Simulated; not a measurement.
# F₂GeH₂OS: one molecule under many settings

How do the results and run time of F₂GeH₂OS respond when the settings are drawn wide?

Computed with an electronic-structure code, Gaussian basis. Level: the settings change from run to run.

## (1) The molecule

The geometry comes from an earlier relaxation with PBE0-D4 in a triple-zeta def2 set; it is a stationary point, not always the lowest conformer.

SMILES `[OH][Ge]([F])([F])[SH]`, 7 atoms, charge 0, spin multiplicity 1.

Atoms are counted from 1 here; the program's logs count them from 0.

Bond lengths: O1–Ge2 1.744 Å, O1–H6 0.962 Å, Ge2–F3 1.716 Å, Ge2–F4 1.722 Å, Ge2–S5 2.169 Å, S5–H7 1.345 Å. Angles: Ge2–O1–H6 112.5°, O1–Ge2–F3 111.7°, O1–Ge2–F4 106.9°, O1–Ge2–S5 111.6°, F3–Ge2–F4 103.4°, F3–Ge2–S5 108.3°, F4–Ge2–S5 114.6°, Ge2–S5–H7 91.2°.

## (2) B3LYP/ANO-RCC-VTZP

Set apart from the defaults: unrestricted orbitals, D3(BJ) dispersion.

in.yaml

```yaml
crystal:
  periodic: [false, false, false]
  atoms:
    - {symbol: O, position_ang: [-1.010993, 0.283114, 1.015171]}
    - {symbol: Ge, position_ang: [0.280760, -0.342690, 0.023889]}
    - {symbol: F, position_ang: [1.451703, -1.176796, 0.960066]}
    - {symbol: F, position_ang: [-0.397496, -1.580940, -0.961146]}
    - {symbol: S, position_ang: [1.283327, 1.238107, -1.072395]}
    - {symbol: H, position_ang: [-1.668844, -0.386255, 1.228010]}
    - {symbol: H, position_ang: [0.122743, 1.897459, -1.239295]}
basis:
  gaussian: {orbitals: ANO-RCC-VTZP}
magnetization: {spin_polarized: true, initial_magnetization: 0}
hamiltonian: {xc: {name: B3LYP}, dispersion: d3bj}
```

Launch:

```bash
dft run in.yaml --threads 4 --pin off --events-out ev --progress --plain --max-ram 10444MiB
```

The log of the run:

```text
Functional definition: B3LYP
  name "B3LYP"
  cite "Stephens, Devlin, Chabalowski & Frisch, J. Phys. Chem. 98, 11623 (1994) doi:10.1021/j100096a001"
  cite "Becke, Phys. Rev. A 38, 3098 (1988) doi:10.1103/PhysRevA.38.3098"
  cite "Lee, Yang & Parr, Phys. Rev. B 37, 785 (1988) doi:10.1103/PhysRevB.37.785"
  cite "Vosko, Wilk & Nusair, Can. J. Phys. 58, 1200 (1980) doi:10.1139/p80-159"
  parameter a0 = 0.2
  parameter ax = 0.72
  parameter ac = 0.81
  exchange = (1 - a0 - ax)*slater_x + ax*b88_x + a0*exact_x
  correlation = (1 - ac)*vwn_rpa_c + ac*lyp_c
1634 factors; their error is unknown
mean field evaluation 1: about -75497.2802 eV, gradient 5.4e1 eV
mean field evaluation 2: about -75475.5251 eV, gradient 9.8e1 eV
mean field evaluation 4: about -75505.6922 eV, gradient 5.6e0 eV
mean field evaluation 8: about -75505.7921 eV, gradient 2.6e-1 eV
mean field evaluation 16: about -75506.0430 eV, gradient 4.0e-4 eV
mean field -75506.04300927 eV, -2774.7959007566 hartree, gradient 3.4e-5 eV, S^2 0.000000; 0 other end points of the search recorded, 0 dependent functions left out
reference -75506.04332842 eV, -2774.7959124851 hartree; 38, 38 occupied and 157, 157 virtual orbitals, 1634 factors
Total energy: -75506.30546739 eV, -2774.8055459144 hartree
Relativity: scalar
```

Run time: 8 s. Hardware: 4 threads of Arm Neoverse V2, shared host; peak memory 0.96 GiB.

⟨S²⟩ 0.000.

## (3) B2GP-PLYP/6-31G

This run has atoms shaken by 0.15 Å, relativity set to none.

in.yaml

```yaml
crystal:
  periodic: [false, false, false]
  atoms:
    - {symbol: O, position_ang: [-1.032518, 0.159169, 0.948188]}
    - {symbol: Ge, position_ang: [0.411068, -0.624011, 0.249520]}
    - {symbol: F, position_ang: [1.342009, -0.995867, 1.166704]}
    - {symbol: F, position_ang: [-0.372410, -1.423878, -0.862846]}
    - {symbol: S, position_ang: [1.274554, 0.934335, -0.985035]}
    - {symbol: H, position_ang: [-1.758500, -0.553699, 1.307860]}
    - {symbol: H, position_ang: [0.118921, 1.740118, -1.433984]}
basis:
  gaussian: {orbitals: 6-31G}
hamiltonian: {xc: {name: B2GP-PLYP}, pseudopotentials: {relativity: none}}
output: {forces: true}
```

Same command.

The log of the run, cut to the lines that bear on the results:

```text
Functional definition: B2GP-PLYP
  name "B2GP-PLYP"
  cite "Karton, Tarnopolsky, Lamère, Schatz & Martin, J. Phys. Chem. A 112, 12868 (2008) doi:10.1021/jp801805p"
  cite "Becke, Phys. Rev. A 38, 3098 (1988) doi:10.1103/PhysRevA.38.3098"
  cite "Lee, Yang & Parr, Phys. Rev. B 37, 785 (1988) doi:10.1103/PhysRevB.37.785"
[...]
695 factors; integrals over basis functions are off by at most 3.2e-4 eV
[...]
mean field -74814.74038003 eV, -2749.3909977138 hartree, gradient 6.8e-7 eV, S^2 0.000000; 0 other end points of the search recorded, 0 dependent functions left out
17 core orbitals not correlated: weight in the atoms' cores, before any rotation towards them, 1.000 or more for the frozen orbitals, at most 0.000 for the correlated occupied ones
reference -74814.74049573 eV, -2749.3910019655 hartree; 21, 21 occupied and 35, 35 virtual orbitals, 695 factors
second order -19.87445256 eV of doubles, -0.00000000 eV of singles
[...]
Total energy: -74821.89529865 eV, -2749.6539361231 hartree
Atom 0 at    -1.032518     0.159169     0.948188 Å, force    -2.574378    -2.578023     2.173663 eV/Å
Atom 1 at     0.411068    -0.624011     0.249520 Å, force   -20.734128    15.654729   -17.701071 eV/Å
Atom 2 at     1.342009    -0.995867     1.166704 Å, force    23.353878   -10.831322    22.960887 eV/Å
Atom 3 at    -0.372410    -1.423878    -0.862846 Å, force    -3.565223    -6.188195    -5.518741 eV/Å
Atom 4 at     1.274554     0.934335    -0.985035 Å, force     0.111160     2.789111    -1.612065 eV/Å
Atom 5 at    -1.758500    -0.553699     1.307860 Å, force     2.040775     2.586539    -1.091447 eV/Å
Atom 6 at     0.118921     1.740118    -1.433984 Å, force     1.367917    -1.432839     0.788774 eV/Å
Dipole moment:    -0.255275    -0.486277     0.292562 e Å
```

It took 2.3 s on 4 threads of Arm Neoverse V2, shared host.

Largest force 34.495 eV/Å, dipole 2.99 D.

## (4) PBE-QIDH/def2-TZVPP

Set apart from the defaults: a point charge of -1.00 e beside it.

in.yaml

```yaml
crystal:
  periodic: [false, false, false]
  atoms:
    - {symbol: O, position_ang: [-1.010993, 0.283114, 1.015171]}
    - {symbol: Ge, position_ang: [0.280760, -0.342690, 0.023889]}
    - {symbol: F, position_ang: [1.451703, -1.176796, 0.960066]}
    - {symbol: F, position_ang: [-0.397496, -1.580940, -0.961146]}
    - {symbol: S, position_ang: [1.283327, 1.238107, -1.072395]}
    - {symbol: H, position_ang: [-1.668844, -0.386255, 1.228010]}
    - {symbol: H, position_ang: [0.122743, 1.897459, -1.239295]}
basis:
  gaussian: {orbitals: def2-TZVPP, point_charges: [{charge: -1.00, position_ang: [6.442, 0.975, 0.905]}]}
hamiltonian: {xc: {name: PBE-QIDH}}
output: {forces: true}
```

The command is unchanged.

The log of the run, cut to the lines that bear on the results:

```text
Functional definition: PBE-QIDH
  name "PBE-QIDH"
  cite "Brémond, Sancho-García, Pérez-Jiménez & Adamo, J. Chem. Phys. 141, 031101 (2014) doi:10.1063/1.4890314"
  cite "Perdew, Burke & Ernzerhof, Phys. Rev. Lett. 77, 3865 (1996) doi:10.1103/PhysRevLett.77.3865"
[...]
1336 factors; integrals over basis functions are off by at most 8.0e-4 eV
[...]
mean field -74832.58102354 eV, -2750.0466292699 hartree, gradient 7.0e-6 eV, S^2 0.000000; 0 other end points of the search recorded, 0 dependent functions left out
17 core orbitals not correlated: weight in the atoms' cores, before any rotation towards them, 1.000 or more for the frozen orbitals, at most 0.000 for the correlated occupied ones
reference -74832.58103252 eV, -2750.0466295997 hartree; 21, 21 occupied and 173, 173 virtual orbitals, 1336 factors
second order -35.35859780 eV of doubles, -0.00000000 eV of singles
[...]
Total energy: -74844.36723178 eV, -2750.4797644338 hartree
Atom 0 at    -1.010993     0.283114     1.015171 Å, force    -0.210461    -0.384162    -0.057523 eV/Å
Atom 1 at     0.280760    -0.342690     0.023889 Å, force     0.619606    -0.033484     0.116401 eV/Å
Atom 2 at     1.451703    -1.176796     0.960066 Å, force    -0.559518     0.200192    -0.294006 eV/Å
Atom 3 at    -0.397496    -1.580940    -0.961146 Å, force     0.009902     0.186005     0.179303 eV/Å
Atom 4 at     1.283327     1.238107    -1.072395 Å, force    -0.320362    -0.080845     0.120524 eV/Å
Atom 5 at    -1.668844    -0.386255     1.228010 Å, force     0.296773     0.250096    -0.076898 eV/Å
Atom 6 at     0.122743     1.897459    -1.239295 Å, force     0.170626    -0.156683     0.033119 eV/Å
Dipole moment:    -0.151256     0.314149    -0.042348 e Å
```

Wall time 11 s (4 threads of Arm Neoverse V2, shared host); peak memory 0.69 GiB.

Largest force 0.663 eV/Å, dipole 1.69 D.

## (5) HF/aug-cc-pVTZ

Options: high accuracy.

in.yaml: that of step 4 with these lines changed.

```diff
@@ -11,4 +11,4 @@
 basis:
-  gaussian: {orbitals: def2-TZVPP, point_charges: [{charge: -1.00, position_ang: [6.442, 0.975, 0.905]}]}
-hamiltonian: {xc: {name: PBE-QIDH}}
-output: {forces: true}
+  gaussian: {orbitals: aug-cc-pVTZ}
+hamiltonian: {xc: {name: HF}}
+accuracy: high
```

Launched as before.

The log of the run:

```text
Functional definition: HF
  name "HF"
  cite "Fock, Z. Phys. 61, 126 (1930) doi:10.1007/BF01340294"
  parent pbe
  exchange = exact_x
  correlation = 0
4480 factors; integrals over basis functions are off by at most 4.1e-9 eV
mean field evaluation 1: about -74775.6845 eV, gradient 5.1e1 eV
mean field evaluation 2: about -74775.8562 eV, gradient 5.1e1 eV
mean field evaluation 4: about -74780.2311 eV, gradient 2.8e0 eV
mean field evaluation 8: about -74780.2783 eV, gradient 2.9e-1 eV
mean field evaluation 16: about -74780.2787 eV, gradient 2.9e-8 eV
mean field -74780.27870462 eV, -2748.1245545013 hartree, gradient 5.9e-8 eV, S^2 0.000000; 0 other end points of the search recorded, 0 dependent functions left out
reference -74780.27870462 eV, -2748.1245545013 hartree; 38, 38 occupied and 255, 255 virtual orbitals, 4480 factors
Total energy: -74780.27870462 eV, -2748.1245545013 hartree
```

Run time: 19 s. Hardware: 4 threads of Arm Neoverse V2, shared host; peak memory 2.6 GiB.

## (6) SVWN5/aug-cc-pVTZ

Options: charge +1, multiplicity 2.

in.yaml: that of step 5 with these lines changed.

```diff
@@ -12,3 +12,5 @@
   gaussian: {orbitals: aug-cc-pVTZ}
-hamiltonian: {xc: {name: HF}}
-accuracy: high
+total_charge: 1
+magnetization: {spin_polarized: true, initial_magnetization: 1}
+hamiltonian: {xc: {name: SVWN5}}
+output: {forces: true}
```

The command is unchanged.

The log of the run, cut to the lines that bear on the results:

```text
Functional definition: SVWN5
  name "SVWN5"
  cite "Dirac, Proc. Camb. Phil. Soc. 26, 376 (1930) doi:10.1017/S0305004100016108"
  cite "Slater, Phys. Rev. 81, 385 (1951) doi:10.1103/PhysRev.81.385"
  cite "Vosko, Wilk & Nusair, Can. J. Phys. 58, 1200 (1980) doi:10.1139/p80-159"
[...]
1531 factors; their error is unknown
[...]
mean field -74693.11299403 eV, -2744.9212737200 hartree, gradient 3.6e-5 eV, S^2 0.751938; 6 other end points of the search recorded, 0 dependent functions left out
[...]
reference -74693.11304429 eV, -2744.9212755671 hartree; 38, 37 occupied and 255, 256 virtual orbitals, 1531 factors
Total energy: -74693.11304429 eV, -2744.9212755671 hartree
Atom 0 at    -1.010993     0.283114     1.015171 Å, force     0.763374     1.057566    -0.644032 eV/Å
Atom 1 at     0.280760    -0.342690     0.023889 Å, force    -0.491995    -2.697034     1.258748 eV/Å
Atom 2 at     1.451703    -1.176796     0.960066 Å, force    -0.361762     0.708341    -0.480087 eV/Å
Atom 3 at    -0.397496    -1.580940    -0.961146 Å, force     0.356425     0.807662     0.029473 eV/Å
Atom 4 at     1.283327     1.238107    -1.072395 Å, force     1.139752     0.351811    -0.585661 eV/Å
Atom 5 at    -1.668844    -0.386255     1.228010 Å, force    -0.744721    -0.774219     0.468984 eV/Å
Atom 6 at     0.122743     1.897459    -1.239295 Å, force    -0.661072     0.545873    -0.047425 eV/Å
Dipole moment:    -0.126098     1.020878    -0.400869 e Å
```

Run time: 13 s. Hardware: 4 threads of Arm Neoverse V2, shared host; peak memory 1.3 GiB.

Largest force 3.017 eV/Å, ⟨S²⟩ 0.752.

(Continued in part 2 of 2.)
